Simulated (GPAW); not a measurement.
# MnRu (P1) in GPAW: single point with PBE

Aim: the single point of MnRu with PBE.

All numbers are computed with GPAW 26.7.0; they aren't measurements. Logs are shortened: lines on timing, memory, paths and dates and some standing lists are left out, and cuts for length are marked. The log counts tension as positive stress, the text compression.

## 1. The cell of the first run

The typed cell holds 2 atoms: a = 2.625 Å, b = 2.625 Å, c = 4.066 Å, α = 90.00°, β = 90.00°, γ = 120.00°.

The cell comes from a database or a generator and needn't be the stable form of this composition.

## 2. Single point, PBE, collinear spin, ferromagnetic start (atoms moved at random, drawn with an rms of 0.05 Å)

Contents of run.py:

```python
from ase import Atoms
from ase.dft.bandgap import bandgap
from ase.io import write
from ase.units import GPa
from gpaw import GPAW, PW

atoms = Atoms(['Ru', 'Mn'],
              cell=[[2.6252191426, 0.0, 0.0],
                    [-1.3126095713, 2.273506468, 0.0],
                    [0.0, 0.0, 4.06550715]],
              scaled_positions=[[0.338033, 0.687044, 0.00686],
                                [0.674089, 0.33432, 0.507181]],
              pbc=True)
atoms.set_initial_magnetic_moments([1.0, 4.0])

calc = GPAW(mode=PW(600),
            xc='PBE',
            kpts={'size': (12, 12, 7), 'gamma': True},
            occupations={'name': 'fermi-dirac', 'width': 0.05},
            nbands=29,
            convergence={'density': 1e-05, 'energy': 1e-05},
            maxiter=150,
            txt='gpaw.txt')
atoms.calc = calc
energy = atoms.get_potential_energy()
forces = atoms.get_forces()
stress = atoms.get_stress()
calc.write('gs.gpw')
write('result.traj', atoms)
print(f'Energy: {energy:.6f} eV')
print('Forces (eV/A):')
print(forces.round(4))
print('Stress (GPa):', (stress / GPa).round(3))
print('Moments:', calc.get_magnetic_moments().round(3))
print('Fermi level:', round(calc.get_fermi_level(), 4), 'eV')
print(f'Gap: {bandgap(calc)[0]:.4f} eV, direct: {bandgap(calc, direct=True)[0]:.4f} eV')
```

Potentials or basis: GPAW PAW data sets (gpaw-data 1.2.1), pw.

The run is started by

```console
OMP_NUM_THREADS=1 python run.py
```

gpaw.txt:

```text
__  _  _
 | _ |_)|_||  |
 |__||  | ||/\| - 26.7.0

Input parameters:
  mode=PW(ecut=600.0),
  convergence={'density': 1e-05, 'energy': 1e-05},
  kpts=MonkhorstPack(size=(12, 12, 7), gamma=True),
  maxiter=150,
  nbands=29,
  occupations=Occupations(name='fermi-dirac', width=0.05),
  xc=XC(name='PBE')

Diagonalizing LCAO Hamiltonian
Converting LCAO to pw mode

          Mn

        Ru

Atoms  # Å, Bohr magnetons
|   | symbol |         x |        y |        z |    initial magnetic moments |
|---|--------|-----------|----------|----------|-----------------------------|
| 0 |     Ru | -0.014410 | 1.561999 | 0.027889 | ( 0.0000,  0.0000,  1.0000) |
| 1 |     Mn |  1.330800 | 0.760079 | 2.061948 | ( 0.0000,  0.0000,  4.0000) |

Unit cell  # Å
| periodic |         x |        y |        z |  lengths |     angles |
|----------|-----------|----------|----------|----------|------------|
|      yes |  2.625219 | 0.000000 | 0.000000 | 2.625219 |  90.000000 |
|      yes | -1.312610 | 2.273506 | 0.000000 | 2.625219 |  90.000000 |
|      yes |  0.000000 | 0.000000 | 4.065507 | 4.065507 | 120.000000 |

Number of symmetries: 1
Symmetry operations  # r_c * U_cc + t_c -> r_c
|   | kind |            matrix            |
|---|------|------------------------------|
| 0 |  E   |  1, 0, 0,  0, 1, 0,  0, 0, 1 |

BZ-sampling:
  Number of BZ points: 1008
  Number of IBZ points: 506

  Monkhorst-Pack size: [12, 12, 7]
  Monkhorst-Pack shift: [0.041666666666666664, 0.041666666666666664, 0.0]

K-points  # in reciprocal-cell coordinates
|     |                                coordinates |     weight |
|-----|--------------------------------------------|------------|
|   0 | ( -0.00000000,  -0.00000000,   0.00000000) | 0.00099206 |
|   1 | ( -0.00000000,  -0.00000000,   0.14285714) | 0.00198413 |
|   2 | ( -0.00000000,  -0.00000000,   0.28571429) | 0.00198413 |
|   3 | ( -0.00000000,  -0.00000000,   0.42857143) | 0.00198413 |
|   4 | ( -0.00000000,   0.08333333,  -0.42857143) | 0.00198413 |
|   5 | ( -0.00000000,   0.08333333,  -0.28571429) | 0.00198413 |
|   6 | ( -0.00000000,   0.08333333,  -0.14285714) | 0.00198413 |
|   7 | ( -0.00000000,   0.08333333,   0.00000000) | 0.00198413 |
|   8 | ( -0.00000000,   0.08333333,   0.14285714) | 0.00198413 |
|   9 | ( -0.00000000,   0.08333333,   0.28571429) | 0.00198413 |
| ... |                                            |            |
| 505 | (  0.50000000,   0.50000000,   0.42857143) | 0.00198413 |

Plane wave coefficients: 822
Cutoff: 600.0 eV

Spin-components: 2 (collinear spins)
Bands:           29
Projectors:      12
Spin-degeneracy: 1
Datatype:        complex128

Parallelization:
  kpt:    1
  domain: 1
  band:   1

Density:
  Valence electrons: 31.0
  Components: 2
  Grid points: [15 15 24]
  Charge: 0.0  # |e|

Potential:
  Grid points: [15 15 24]

species:
  Ru:
    name:    Ruthenium
    Z:       44.0
    valence: 16
    core:    28
    charge:  0.0  # [|e|]
    compensation charges:
      type: gauss
      rc: 0.39  # [Å]
      lmax: 2
    cutoffs:
      filter: 2.16  # [Å]
      core: 1.30  # [Å]
    projectors
    | kind |    occ | energy [eV] | rcut [Å] |
    |------|--------|-------------|----------|
    |   4s |  2.000 |     -76.316 |    1.281 |
    |   5s |  1.000 |      -4.236 |    1.281 |
    |   4p |  6.000 |     -46.423 |    1.286 |
    |   5p |  0.000 |      -0.913 |    1.286 |
    |   4d |  7.000 |      -5.203 |    1.254 |
    |    d |        |      22.008 |    1.254 |

    Using partial waves for Ru as LCAO basis

  Mn:
    name:    Manganese
    Z:       25.0
    valence: 15
    core:    10
    charge:  0.0  # [|e|]
    compensation charges:
      type: gauss
      rc: 0.38  # [Å]
      lmax: 2
    cutoffs:
      filter: 2.14  # [Å]
      core: 0.86  # [Å]
    projectors
    | kind |    occ | energy [eV] | rcut [Å] |
    |------|--------|-------------|----------|
    |   3s |  2.000 |     -85.859 |    1.275 |
    |   4s |  2.000 |      -5.106 |    1.275 |
    |   3p |  6.000 |     -54.597 |    1.281 |
    |   4p |  0.000 |      -1.371 |    1.281 |
    |   3d |  5.000 |      -6.771 |    1.138 |
    |    d |        |      20.441 |    1.138 |

    Using partial waves for Mn as LCAO basis

Reference energy: -154759.213056  # eV

eigensolver:
  PPCG
  Converge bands: occupied
  niter=2

density mixing:
  MSR1-Mixer
  Pratt-step length: 0.05
  Maximum mixing coefficient: 0.75
  Old densities: 10
  SVD Regularization: 0.005
  Good broyden scale: 1.0
  Trust region scale: 1.0
  Backstep threshold: 4.0
  History deletion threshold: 6.0
  Fourier metric: weight=20.0, sigma=0.015

occupation numbers:
  Fermi-Dirac:
    width: 0.0500  # eV

poisson solver:
  ecut: 4800.0  # eV

xc functional:
  name: PBE with 2 nearest neighbor stencil

convergence criteria:
- Maximum integral of absolute [dens]ity change: 1e-05 electrons / valence electron
- Maximum [total energy] change in last 3 cyles: 1e-05 eV / valence electron
- Maximum integral of absolute [eigenst]ate change: 4e-08 eV^2 / valence electron
maximum number of iterations: 150

SCF iterations
|iter     | |      energy | eigst |  dens |  magmom |
|---------|-|-------------|-------|-------|---------|
|iter:   1| |  -18.283865 | +0.04 |       |  +4.9995|
|iter:   2| |  -18.166363 | -2.89 | -1.00 |  +4.8977|
|iter:   3| |  -18.268450 | -3.39 | -1.07 |  +4.4153|
|iter:   4| |  -18.486473 | -3.14 | -1.17 |  +3.5711|
|iter:   5| |  -18.804138 | -2.92 | -1.35 |  +1.9239|
|iter:   6| |  -18.966686 | -3.21 | -1.54 |  +0.5271|
|iter:   7| |  -19.046359 | -3.29 | -1.62 |  +0.2021|
|iter:   8| |  -19.077129 | -3.77 | -1.84 |  +0.1767|
|iter:   9| |  -19.090146 | -3.79 | -2.11 |  +0.0156|
|iter:  10| |  -19.091218 | -4.42 | -2.48 |  -0.0179|
|iter:  11| |  -19.091722 | -5.18 | -2.79 |  +0.0276|
|iter:  12| |  -19.091790 | -6.23 | -3.19 |  +0.0119|
|iter:  13| |  -19.091831c| -6.18 | -3.43 |  +0.0048|
|iter:  14| |  -19.091836c| -7.37 | -4.04 |  +0.0015|
|iter:  15| |  -19.091836c| -8.10c| -4.43 |  +0.0010|
|iter:  16| |  -19.091836c| -7.78c| -4.72 |  +0.0003|
|iter:  17| |  -19.091836c| -8.34c| -5.04c|  +0.0001|

Converged in 17 steps
Energy contributions relative to reference atoms: (reference = -154759.213056)

Energy contributions:
  Kinetic:          -1.500891
  Coulomb:          -2.621552
  Zero:              0.044071
  External:          0.000000
  Xc:              -15.005074
  Entropy:          -0.016780
  Spinorbit:         0.000000
  ----------------------------
  Free energy:     -19.100227
  Extrapolated:    -19.091836

dipole moment: (-1.077671, 0.912188, -13.805651)  # |e|*Ang

Total magnetic moment: (0.000000, 0.000000, 0.000068)

Local magnetic moments
|        x |        y |         z |
|----------|----------|-----------|
| 0.000000 | 0.000000 | -0.000021 |  # Ru   0
| 0.000000 | 0.000000 |  0.000099 |  # Mn   1

Fermi level: 12.226
Eigenvalues  # (at kpt = [-0.000, -0.000, 0.000])
| band index |      eig [eV] | occ [0-1] |      eig [eV] | occ [0-1] |
|------------|---------------|-----------|---------------|-----------|
|          0 |       -66.902 |     1.000 |       -66.902 |     1.000 |
|        ... |               |           |               |           |
|          9 |         6.598 |     1.000 |         6.598 |     1.000 |
|         10 |         9.884 |     1.000 |         9.884 |     1.000 |
|         11 |         9.901 |     1.000 |         9.901 |     1.000 |
|         12 |        11.025 |     1.000 |        11.025 |     1.000 |
|         13 |        11.313 |     1.000 |        11.313 |     1.000 |
|         14 |        11.518 |     1.000 |        11.518 |     1.000 |
[... 8 lines left out ...]
|         23 |        33.935 |     0.000 |        33.935 |     0.000 |
|         24 |        35.734 |     0.000 |        35.734 |     0.000 |
|        ... |               |           |               |           |
|         28 |        38.010 |     0.000 |        38.010 |     0.000 |

No gap
No difference between direct/indirect transitions

Forces  # eV/Ang
|        x |        y |        z |
|----------|----------|----------|
|  0.18348 | -0.22855 |  0.01247 |  # Ru   0
| -0.18348 |  0.22854 | -0.01245 |  # Mn   1

Stress tensor  # eV/Ang^3
|         x |         y |         z |
|-----------|-----------|-----------|
| -0.032293 | -0.003088 | -0.000055 |
| -0.003088 | -0.039348 |  0.000078 |
| -0.000055 |  0.000078 | -0.052141 |

# Writing to gs.gpw (mode='')
```

Wall time 7.4 min (1 thread of AMD EPYC 7B13 (Zen 3), shared host); peak memory 0.64 GiB.

What came out:

| Quantity | Value |
| --- | --- |
| Free energy | -19.1002 eV |
| Pressure | 6.6 GPa |
| Largest force | 0.293 eV/Å |
| Band gap on the k mesh | none (metal or under the smearing width) |
| Net moment | 0.00 μB per cell |

Forces in eV/Å, atoms in the order of the input:
```
Ru   0.183 -0.229  0.012
Mn  -0.183  0.229 -0.012
```

Caveat: the starting moments collapsed, and a magnetic state may lie lower.
